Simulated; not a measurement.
**Cu(001) (P6_3/mmc bulk, slab 6 Å thick) with one Os in place of Cu in a 2 × 2 cell: simulated STM**

The task: relax Cu(001) (P6_3/mmc bulk, slab 6 Å thick) with one Os in place of Cu in a 2 × 2 cell and compute the vacuum tail of its states by energy, as an STM tip samples it.

Computed with an electronic-structure code (DFT PBE, scalar-relativistic, plane waves, PAW, unless a step's input says otherwise).

### Step 1. The structure to begin with

Symmetry: P3m1, No. 156, trigonal system. Conventional cell: a = 5.068 Å, b = 5.068 Å, c = 23.169 Å, α = 90.00°, β = 90.00°, γ = 120.00°. Around Cu (site symmetry m) lie 9 Cu at 2.52 to 2.53 Å. Cu (site symmetry 3m) is surrounded by 9 Cu at 2.52 to 2.53 Å. Cu (site symmetry 3m) has 12 Cu at 2.52 to 2.53 Å as nearest neighbours. Cu (site symmetry m) has 12 Cu at 2.52 to 2.53 Å as nearest neighbours. Around Cu (site symmetry m) lie 11 Cu at 2.52 to 2.53 Å and 1 Os at 2.52 Å. Os (site symmetry 3m) has 9 Cu at 2.52 to 2.53 Å as nearest neighbours. Cu (site symmetry m) is surrounded by 7 Cu at 2.52 to 2.53 Å and 2 Os at 2.53 Å.

Coordinates:

```
Cu Os
1.0
     5.06819    0.00000    0.00000
    -2.53410    4.38918    0.00000
     0.00000    0.00000   23.16886
Cu Os
15 1
Direct
  0.33333 0.16667 0.36687
  0.33333 0.66667 0.36687
  0.83333 0.16667 0.36687
  0.83333 0.66667 0.36687
  0.16667 0.33333 0.45562
  0.16667 0.83333 0.45562
  0.66667 0.33333 0.45562
  0.66667 0.83333 0.45562
  0.33333 0.16667 0.54438
  0.33333 0.66667 0.54438
  0.83333 0.16667 0.54438
  0.83333 0.66667 0.54438
  0.16667 0.83333 0.63313
  0.66667 0.33333 0.63313
  0.66667 0.83333 0.63313
  0.16667 0.33333 0.63313
```

Slab cut from the bulk at the bulk's listed lattice constants, lower half held.

### Step 2. Relaxing the atoms

Input file input.yaml:

```yaml
crystal:
  lattice:
    - [5.06819334, 0.0, 0.0]
    - [-2.53409666, 4.38918418, 0.0]
    - [0.0, 0.0, 23.1688565162]
  atoms:
    - { symbol: Cu, position: [0.333333335, 0.16666667, 0.3668717959] }
    - { symbol: Cu, position: [0.333333335, 0.66666667, 0.3668717959] }
    - { symbol: Cu, position: [0.833333335, 0.16666667, 0.3668717959] }
    - { symbol: Cu, position: [0.833333335, 0.66666667, 0.3668717959] }
    - { symbol: Cu, position: [0.166666665, 0.33333333, 0.4556239355] }
    - { symbol: Cu, position: [0.166666665, 0.83333333, 0.4556239355] }
    - { symbol: Cu, position: [0.666666665, 0.33333333, 0.4556239355] }
    - { symbol: Cu, position: [0.666666665, 0.83333333, 0.4556239355] }
    - { symbol: Cu, position: [0.333333335, 0.16666667, 0.5443760645] }
    - { symbol: Cu, position: [0.333333335, 0.66666667, 0.5443760645] }
    - { symbol: Cu, position: [0.833333335, 0.16666667, 0.5443760645] }
    - { symbol: Cu, position: [0.833333335, 0.66666667, 0.5443760645] }
    - { symbol: Os, position: [0.166666665, 0.33333333, 0.6331282041] }
    - { symbol: Cu, position: [0.166666665, 0.83333333, 0.6331282041] }
    - { symbol: Cu, position: [0.666666665, 0.33333333, 0.6331282041] }
    - { symbol: Cu, position: [0.666666665, 0.83333333, 0.6331282041] }
basis:
  ecutwfc: 420.0
  fft_grid_basis: typed
kpoints:
  mp_grid: { grid: [6, 6, 1] }
hamiltonian:
  xc: pbe
  pseudopotentials: { kind: paw }
scf:
  occupations: { method: gaussian, width: 0.1 }
output:
  forces: true
  eigenvalues: true
efield:
  axis: 3
  dipole_correction: true
  ramp_width: 0.04
relax:
  adjacent_minimum: "off"
  f_tol: 0.04
  max_steps: 40
  constraints: [{ sites: [0, 1, 2, 3, 4, 5, 6, 7] }]
```

Command:

```
$ dft run input.yaml --threads 4 --pin off --max-ram 8847MiB --backend cpu --events-out ev --progress --plain --runs-dir out
```

Output:

```text
Warning: RAYON_NUM_THREADS=4 ignored (pool sized by the plan → 4); use --threads N
Engine: dft, x86_64-unknown-linux-gnu
Pseudopotentials: kind: paw
Pseudopotential: Cu, paw, valence charge 19, recommended cutoff 420 eV (normal), Cu.paw
Pseudopotential: Os, paw, valence charge 16, recommended cutoff 420 eV (normal), Os.paw
Functional definition: PBE
  parameter kappa = 0.804
  parameter beta = 0.06672455060314922
  exchange = pbe_x(kappa = kappa, mu = beta*pi^2/3)
  correlation = pbe_c(beta = beta)
Crystal: 16 atoms, lattice volume = 515.397 Å³
Basis set: ecut = 420 eV, 10199 PW (Γ), exchange–correlation on 72×72×320 points (8 copies of the dense FFT grid, shifted against one another)
Bands: 181, of which v1, the nominal top of the filled ones, is band 151 counted from 1 (150 counted from 0)
Symmetry: 6 space group operations
Space group: P3m1 (ITA 156), of the structure as read, at distance tolerance 8.0e-5 Å
k-points: 7 of 36 (time reversal used)
Non-local potential: Cu, projectors of the file, l = 0: 3, l = 1: 2, l = 2: 3, l = 3: 1
Non-local potential: Os, projectors of the file, l = 0: 3, l = 1: 2, l = 2: 2, l = 3: 1
PAW form: soft (Blöchl's): semilocal exchange-correlation on the pseudo side does not see the compensation charge
PAW one-centre angular grid: Cu, 590 points (default); XC on 64 Gauss nodes
PAW one-centre angular grid: Os, 590 points (default); XC on 64 Gauss nodes
Initial density: superposition of atomic densities (neutral atoms: chi_scale 0, normalization atom), corrected by the library's trained network
Initial wavefunctions: pseudopotential atomic-orbital guess
Functional: x = pbe(κ = 0.804, μ = 0.2195149727645171), c = pbe(β = 0.06672455060314922)
SCF iter   1: F=—  HF=-110756.058126 eV  |F-HF|=—  |Δ(HF+E_count)|=         —  Δρ=2.93e-3  dr2=2.47e-1  ethr=1.77e-3  p=-0.054 e·Å  D=-1.88e-2 V/Å  ΔV_dip=0.44 eV  dr2_dipole=9.56e-2  V_vac-E_F(+/−)=4.96/4.52 eV  ⟨swp⟩=6.7  Hψ=4980  notcnv=0  defer=98
efield: sawtooth ramp at fractional position 0.9800 (placed from the atoms, in the widest stretch of the axis that holds none; the zero of the levels goes with the place), width 0.0400; the density the first Hamiltonian is built on has a dipole p = -0.054 e·Å; the dipole correction subtracts the counter field D = -1.88e-2 V/Å, which shifts the + side's vacuum level by +0.44 eV against the − side's; the planar-averaged density in the ramp window peaks in size at 3.8e-5 e/Å³
preconditioner: auto → LDOS  [metal: Δε(μ)=0.057 eV  Ē_g=8.195 eV  σ=0.100 eV  W_gap=0.31  n_scr=126 (ndim 8)  ℏωp=21.5 eV  f_vac=0.598  D(μ)=11.63/eV (n_scr^D=80)  β→1.0]
SCF iter   2: F=—  HF=-110756.078904 eV  |F-HF|=—  |Δ(HF+E_count)|=   2.08e-2  Δρ=3.58e-3  dr2=6.72e-2  ethr=8.20e-5  p=-0.040 e·Å  D=-1.42e-2 V/Å  ΔV_dip=0.33 eV  dr2_dipole=5.60e-3  V_vac-E_F(+/−)=5.03/4.70 eV  ⟨swp⟩=2.0  Hψ=2140  notcnv=0  defer=141
SCF iter   3: F=—  HF=-110756.075425 eV  |F-HF|=—  |Δ(HF+E_count)|=   3.48e-3  Δρ=2.64e-3  dr2=2.66e-2  ethr=2.23e-5  p=-0.040 e·Å  D=-1.40e-2 V/Å  ΔV_dip=0.32 eV  dr2_dipole=2.94e-3  V_vac-E_F(+/−)=5.02/4.69 eV  ⟨swp⟩=2.0  Hψ=1988  notcnv=0  defer=141
SCF iter   4: F=—  HF=-110756.071177 eV  |F-HF|=—  |Δ(HF+E_count)|=   4.25e-3  Δρ=8.57e-4  dr2=6.59e-3  ethr=8.84e-6  p=-0.037 e·Å  D=-1.29e-2 V/Å  ΔV_dip=0.30 eV  dr2_dipole=8.89e-4  V_vac-E_F(+/−)=5.02/4.72 eV  ⟨swp⟩=3.1  Hψ=2247  notcnv=0  defer=141
SCF iter   5: F=—  HF=-110756.070654 eV  |F-HF|=—  |Δ(HF+E_count)|=   5.23e-4  Δρ=3.76e-4  dr2=1.34e-3  ethr=2.19e-6  p=-0.035 e·Å  D=-1.23e-2 V/Å  ΔV_dip=0.28 eV  dr2_dipole=1.87e-4  V_vac-E_F(+/−)=5.03/4.74 eV  ⟨swp⟩=2.0  Hψ=1623  notcnv=0  defer=141
SCF iter   6: F=—  HF=-110756.070630 eV  |F-HF|=—  |Δ(HF+E_count)|=   2.39e-5  Δρ=1.91e-4  dr2=2.83e-4  ethr=4.46e-7  p=-0.034 e·Å  D=-1.19e-2 V/Å  ΔV_dip=0.28 eV  dr2_dipole=7.54e-6  V_vac-E_F(+/−)=5.03/4.76 eV  ⟨swp⟩=2.0  Hψ=1546  notcnv=0  defer=141
SCF iter   7: F=—  HF=-110756.070654 eV  |F-HF|=—  |Δ(HF+E_count)|=   2.32e-5  Δρ=7.61e-5  dr2=4.42e-5  ethr=9.41e-8  p=-0.033 e·Å  D=-1.16e-2 V/Å  ΔV_dip=0.27 eV  dr2_dipole=2.71e-6  V_vac-E_F(+/−)=5.04/4.77 eV  ⟨swp⟩=2.0  Hψ=1505  notcnv=0  defer=141
SCF iter   8: F=-110756.070667 eV  HF=-110756.070666 eV  |F-HF|=1.64e-6  |Δ(HF+E_count)|=   1.20e-5  Δρ=2.68e-5  dr2=3.13e-6  ethr=1.33e-8  p=-0.033 e·Å  D=-1.15e-2 V/Å  ΔV_dip=0.27 eV  dr2_dipole=6.14e-8  V_vac-E_F(+/−)=5.04/4.77 eV  ⟨swp⟩=15.3  Hψ=6789  notcnv=0
SCF 1 converged in 8 iterations: F = -110756.070667 eV  dr2 = 3.13e-6
relax step   1: F+E_penalty+E_count = -110756.07066719 eV  Δ(F+E_penalty+E_count) = +0.000e0 eV  max|allowed force component| = 4.115e-1 eV/Å  Δτ_max = 0.0000 Å  (8 SCF iters, dr2 threshold 4.00e-5 eV, accepted)
[... 14 lines left out ...]
relax step   2: F+E_penalty+E_count = -110756.13534980 eV  Δ(F+E_penalty+E_count) = -6.468e-2 eV  max|allowed force component| = 2.535e-1 eV/Å  Δτ_max = 0.0612 Å  (8 SCF iters, dr2 threshold 1.06e-5 eV, accepted)
[... 13 lines left out ...]
relax step   3: F+E_penalty+E_count = -110756.17245117 eV  Δ(F+E_penalty+E_count) = -3.710e-2 eV  max|allowed force component| = 2.155e-1 eV/Å  Δτ_max = 0.0871 Å  (10 SCF iters, dr2 threshold 4.01e-6 eV, accepted)
[... 11 lines left out ...]
relax step   4: F+E_penalty+E_count = -110756.18909072 eV  Δ(F+E_penalty+E_count) = -1.664e-2 eV  max|allowed force component| = 2.249e-2 eV/Å  Δτ_max = 0.0651 Å  (8 SCF iters, dr2 threshold 1.76e-5 eV, accepted)
[... 14 lines left out ...]
relax step   5: F+E_penalty+E_count = -110756.18909917 eV  Δ(F+E_penalty+E_count) = -8.453e-6 eV  max|allowed force component| = 2.227e-2 eV/Å  Δτ_max = 0.0000 Å  (8 SCF iters, accepted)
SCF converged after 8 iterations
Free energy (F): -110756.189099 eV
Harris-Foulkes:  -110756.189099 eV  (|F-HF|=4.45e-9)
Internal energy: -110756.131312 eV  (E = F + TS)
E sigma→0 (E₀):  -110756.160206 eV
Entropy (-TS):   -0.057787 eV (-3.612 meV/atom)
Fermi energy:    3.379223 eV
Dipole field:    D = -0.012431 V/Å  (p = -0.035408 e·Å, saw-weighted, corrected)
Work function:   Φ+ = 5.0875 eV   Φ− = 4.7995 eV
Levels:          The Fermi level and band energies are counted from a zero that moves with the ramp; work functions are not
--- Per-component energies (eV) ---
  E_band       = -9586.939251
  E_kinetic    = 5059.185619
  E_local      = -654018.545870  (includes V_loc(G=0)·N_el)
  E_nonlocal   = 5848.923102
  E_hartree    = 321261.533815
  E_xc         = -1603.728295
  E_vxc        = -2008.686190  (∫ρ·V_xc dr)
  E_paw        = -33957.173676  (= ΣΔE_a)
  E_vpaw       = -6991.004175  (= ΣTr[D̂ρ^β])
  E_aug_tail   = 0.003880  (compensation charges beyond the density's cutoff)
  E_efield     = 0.000220  (sawtooth field / dipole correction)
  E_vefield    = 0.100914  (∫n·V_field dr)
  E_ewald      = 246653.669892
  E_smearing   = -0.057787  (= −TS)
  E_closure    = -0.000000  (closes the sum)
  Σ components = -110756.189099   (vs F -110756.189099, Δ=0.00e0)
--- Forces (eV/Å), atoms counted from 1 ---
  atom   1  Cu    -0.00687245     0.00396781    -0.27326815
  atom   2  Cu    -0.00000000    -0.00793563    -0.27326815
  atom   3  Cu     0.00687245     0.00396781    -0.27326815
  atom   4  Cu    -0.00000000    -0.00000000    -0.15673373
  atom   5  Cu     0.00000000     0.00000000     0.10160714
  atom   6  Cu    -0.03157496    -0.01822981     0.28112018
  atom   7  Cu     0.00000000     0.03645963     0.28112018
  atom   8  Cu     0.03157496    -0.01822981     0.28112018
  atom   9  Cu     0.01928589    -0.01113472    -0.00302250
  atom  10  Cu     0.00000000     0.02226943    -0.00302250
  atom  11  Cu    -0.01928589    -0.01113472    -0.00302250
  atom  12  Cu    -0.00000000    -0.00000000     0.01478648
  atom  13  Os     0.00000000     0.00000000    -0.00667474
  atom  14  Cu     0.01643843     0.00949073     0.01084725
  atom  15  Cu    -0.00000000    -0.01898146     0.01084725
  atom  16  Cu    -0.01643843     0.00949073     0.01084725
  max |Σ_I F_I| component: 1.55e-5 eV/Å
--- Band table (eV; the first three rows and the last of 7) ---
  k-point 0: bands = ["-109.2697", "-109.2600", "-109.2600", "-109.2567", "-109.2185", "-109.2108", "-109.2108", "-109.0555", "-109.0465", "-109.0437", "-109.0437", "-109.0157", "-109.0078", "-109.0078", "-109.0050", "-81.8256", "-66.7030", "-66.7030", "-66.6867", "-66.6554", "-66.6383", "-66.6310", "-66.6310", "-66.6307", "-66.6224", "-66.6224", "-66.6125", "-66.6072", "-66.6072", "-66.6004", "-66.6004", "-66.5845", "-66.5845", "-66.5810", "-66.5437", "-66.5386", "-66.5386", "-66.5305", "-66.5305", "-66.5024", "-66.5023", "-66.5023", "-66.5021", "-66.4388", "-66.4388", "-66.4333", "-66.4305", "-66.4143", "-66.4143", "-66.3806", "-66.3806", "-66.3725", "-66.3618", "-66.3544", "-66.3544", "-66.3543", "-66.3543", "-66.3508", "-66.2372", "-66.2301", "-66.2301", "-41.3131", "-41.2863", "-41.2863", "-5.6885", "-4.4819", "-2.9041", "-1.9778", "-1.5970", "-1.5970", "-1.5337", "-1.5291", "-1.5291", "-1.4457", "-1.3263", "-1.3263", "-1.1513", "-1.1469", "-1.1469", "-0.9589", "-0.7407", "-0.7407", "-0.6490", "-0.5812", "-0.5274", "-0.5274", "-0.3294", "-0.3294", "-0.2362", "0.1987", "0.2586", "0.3010", "0.3010", "0.3139", "0.3355", "0.3355", "0.4671", "0.4671", "0.5044", "0.5281", "0.5281", "0.5559", "0.5944", "0.5944", "0.6883", "0.6883", "0.7494", "0.7494", "0.7962", "0.9744", "1.0021", "1.0021", "1.0347", "1.0347", "1.1307", "1.1307", "1.1425", "1.4109", "1.4292", "1.4292", "1.4411", "1.4411", "1.5007", "1.5436", "1.5436", "1.6651", "1.6651", "1.6881", "1.7301", "1.7301", "1.7506", "1.7506", "1.7707", "1.7713", "1.7713", "1.8677", "1.9296", "1.9296", "1.9578", "1.9578", "1.9599", "1.9673", "2.1354", "2.4182", "3.0840", "3.0840", "3.1007", "3.3271", "3.3271", "3.6461", "3.6828", "3.6828", "4.1085", "4.3091", "4.3091", "4.7220", "4.7970", "4.7970", "5.4597", "5.5540", "5.5540", "7.7261", "8.0926", "8.4024", "8.4493", "8.4493", "9.0043", "9.2316", "9.4642", "9.5469", "9.5469", "9.6759", "10.2081", "10.2081", "10.3677", "10.3677", "10.4748", "10.9375", "11.3735", "11.7449", "11.7449"]
[... 3 lines left out ...]
--- Relaxed structure (5 steps of the walk, 5 accepted, 0 SCFs on fresh bases) ---
  F+E_penalty+E_count = -110756.18909917 eV   max|allowed force component| = 2.227e-2 eV/Å
  atoms:
    - { symbol: Cu, position: [0.33333333333333337, 0.16666666666666663, 0.3668717959000001] }
    - { symbol: Cu, position: [0.33333333333333337, 0.6666666666666666, 0.3668717959000001] }
    - { symbol: Cu, position: [0.8333333333333333, 0.16666666666666663, 0.3668717959000001] }
    - { symbol: Cu, position: [0.8333333333333335, 0.6666666666666666, 0.3668717959000001] }
    - { symbol: Cu, position: [0.16666666666666666, 0.3333333333333333, 0.4556239355000001] }
    - { symbol: Cu, position: [0.1666666666666667, 0.8333333333333335, 0.4556239355000001] }
    - { symbol: Cu, position: [0.6666666666666666, 0.3333333333333333, 0.4556239355000001] }
    - { symbol: Cu, position: [0.6666666666666667, 0.8333333333333334, 0.4556239355000001] }
    - { symbol: Cu, position: [0.33409240200955953, 0.16590759799044044, 0.5463747611629289] }
    - { symbol: Cu, position: [0.33409240200955953, 0.668184804019119, 0.5463747611629289] }
    - { symbol: Cu, position: [0.8318151959808809, 0.16590759799044041, 0.5463747611629289] }
    - { symbol: Cu, position: [0.8333333333333335, 0.6666666666666666, 0.5486283638915341] }
    - { symbol: Os, position: [0.16666666666666666, 0.3333333333333333, 0.6349936226412328] }
    - { symbol: Cu, position: [0.16991117812487597, 0.8349555890624382, 0.6423152221370122] }
    - { symbol: Cu, position: [0.6650444109375622, 0.33008882187512406, 0.6423152221370122] }
    - { symbol: Cu, position: [0.665044410937562, 0.8349555890624379, 0.6423152221370122] }
```

It took 48 s on 4 threads of Intel Xeon 6975P-C (Granite Rapids), shared host; peak memory 2.3 GiB.

The steps of the relaxation:

```csv
step,energy from step 1 (eV/cell),largest force component (eV/Å)
1,0.0000,0.4115
2,-0.0647,0.2535
3,-0.1018,0.2155
4,-0.1184,0.0225
5,-0.1184,0.0223
```

Step 1 is the start.

The cell repeats along c, and a dipole correction in the vacuum removes the field between the copies.

Atoms 1, 2, 3, 4, 5, 6, 7, 8, counted from 1, stay fixed.

This gives work function 5.09 eV (top face), 4.80 eV (bottom face); dipole along +c -0.035 e·Å per cell.

(Part 1 of 2 ends here.)
